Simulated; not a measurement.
**Cs2NaLaCl6: relaxation and properties**

This session takes Cs2NaLaCl6 and sets out to find the equilibrium cell and see whether it has a gap, which orbitals make up the states near it and how charge is shared.

Program: an electronic-structure code. Level of theory: DFT LDA, scalar-relativistic, plane waves, PAW. These are calculated values, not measurements.

## Step 1: The structure to begin with

It takes space group Fm-3m (No. 225, cubic). The conventional cell has a = 11.159 Å, b = 11.159 Å, c = 11.159 Å, α = 90.00°, β = 90.00°, γ = 90.00°. Around Cs (site symmetry -43m) lie 12 Cl at 3.95 Å. Na (site symmetry m-3m) is surrounded by 6 Cl at 2.80 Å. La (site symmetry m-3m) is surrounded by 6 Cl at 2.78 Å. Around Cl (site symmetry 4mm) lie 1 La at 2.78 Å and 1 Na at 2.80 Å and 4 Cs at 3.95 Å.

Coordinates:

```cif
data_structure
_symmetry_space_group_name_H-M 'P 1'
_symmetry_Int_Tables_number 1
_cell_length_a 7.8907
_cell_length_b 7.8907
_cell_length_c 7.8907
_cell_angle_alpha 60.000
_cell_angle_beta 60.000
_cell_angle_gamma 60.000
_cell_volume 347.40
loop_
_atom_site_label
_atom_site_type_symbol
_atom_site_fract_x
_atom_site_fract_y
_atom_site_fract_z
_atom_site_occupancy
Cs1 Cs 0.75000 0.75000 0.75000 1
Cs2 Cs 0.25000 0.25000 0.25000 1
Na1 Na 0.50000 0.50000 0.50000 1
La1 La 0.00000 0.00000 0.00000 1
Cl1 Cl 0.75122 0.24878 0.24878 1
Cl2 Cl 0.24878 0.24878 0.75122 1
Cl3 Cl 0.24878 0.75122 0.75122 1
Cl4 Cl 0.24878 0.75122 0.24878 1
Cl5 Cl 0.75122 0.24878 0.75122 1
Cl6 Cl 0.75122 0.75122 0.24878 1
```

The structure comes from the Materials Project (structure only).

## Step 2: Probe: one point at the start

File input.yaml:

```yaml
crystal:
  lattice:
    - [0.0, 5.579544, 5.579544]
    - [5.579544, 0.0, 5.579544]
    - [5.579544, 5.579544, 0.0]
  atoms:
    - { symbol: Cs, position: [0.75, 0.75, 0.75] }
    - { symbol: Cs, position: [0.25, 0.25, 0.25] }
    - { symbol: Na, position: [0.5, 0.5, 0.5] }
    - { symbol: La, position: [0.0, 0.0, 0.0] }
    - { symbol: Cl, position: [0.751218, 0.248782, 0.248782] }
    - { symbol: Cl, position: [0.248782, 0.248782, 0.751218] }
    - { symbol: Cl, position: [0.248782, 0.751218, 0.751218] }
    - { symbol: Cl, position: [0.248782, 0.751218, 0.248782] }
    - { symbol: Cl, position: [0.751218, 0.248782, 0.751218] }
    - { symbol: Cl, position: [0.751218, 0.751218, 0.248782] }
basis:
  ecutwfc: 420
kpoints:
  mp_grid: { grid: [4, 4, 4] }
hamiltonian:
  xc: lda
scf:
  occupations: { method: gaussian, width: 0.1 }
output:
  forces: true
  stress: true
  eigenvalues: true
```

Started as:

```console
dft run input.yaml --threads 4 --pin off --max-ram 10240MiB --backend cpu --events-out ev --progress --plain --runs-dir out
```

Log, cut to the lines that bear on the results:

```text
Warning: RAYON_NUM_THREADS=4 ignored (pool sized by the plan → 4); use --threads N
[...]
Pseudopotentials: kind: paw
Pseudopotential: Cs, paw, valence charge 9, recommended cutoff 420 eV (normal), Cs.paw
Pseudopotential: Na, paw, valence charge 9, recommended cutoff 420 eV (normal), Na.paw
Pseudopotential: La, paw, valence charge 11, recommended cutoff 420 eV (normal), La.paw
Pseudopotential: Cl, paw, valence charge 7, recommended cutoff 420 eV (normal), Cl.paw
Functional definition: SPW92
[...]
Crystal: 10 atoms, lattice volume = 347.397 Å³
Basis set: ecut = 420 eV, 6855 PW (Γ)
Bands: 50, of which v1, the nominal top of the filled ones, is band 40 counted from 1 (39 counted from 0)
Symmetry: 48 space group operations
[...]
E sigma→0 (E₀):  -24837.942174 eV
Fermi energy:    3.458579 eV
[...]
--- Forces (eV/Å), atoms counted from 1 ---
  atom   1  Cs    -0.00000000    -0.00000000     0.00000000
  atom   2  Cs     0.00000000     0.00000000    -0.00000000
  atom   3  Na     0.00000000    -0.00000000     0.00000000
  atom   4  La     0.00000000    -0.00000000    -0.00000000
  atom   5  Cl    -0.13583836    -0.00000000    -0.00000000
  atom   6  Cl    -0.00000000     0.00000000    -0.13583836
  atom   7  Cl     0.13583836     0.00000000     0.00000000
  atom   8  Cl     0.00000000    -0.13583836     0.00000000
[...]
--- Stress (GPa, compression-positive) ---
       -2.550237       0.000000       0.000000
       -0.000000      -2.550237       0.000000
        0.000000      -0.000000      -2.550237
  P = ⅓ Tr σ = -2.5502 GPa (-25.502 kbar)
--- Band table (eV; the first three rows and the last of 8) ---
[...]
```

Wall time 6.6 s (4 threads of Intel Xeon at 2.50GHz (Skylake/Cascade Lake), shared host); peak memory 0.86 GiB.

The probe gives pressure -2.6 GPa, largest force 0.14 eV/Å, gap on this mesh 4.53 eV.

(Continued in part 2 of 4.)
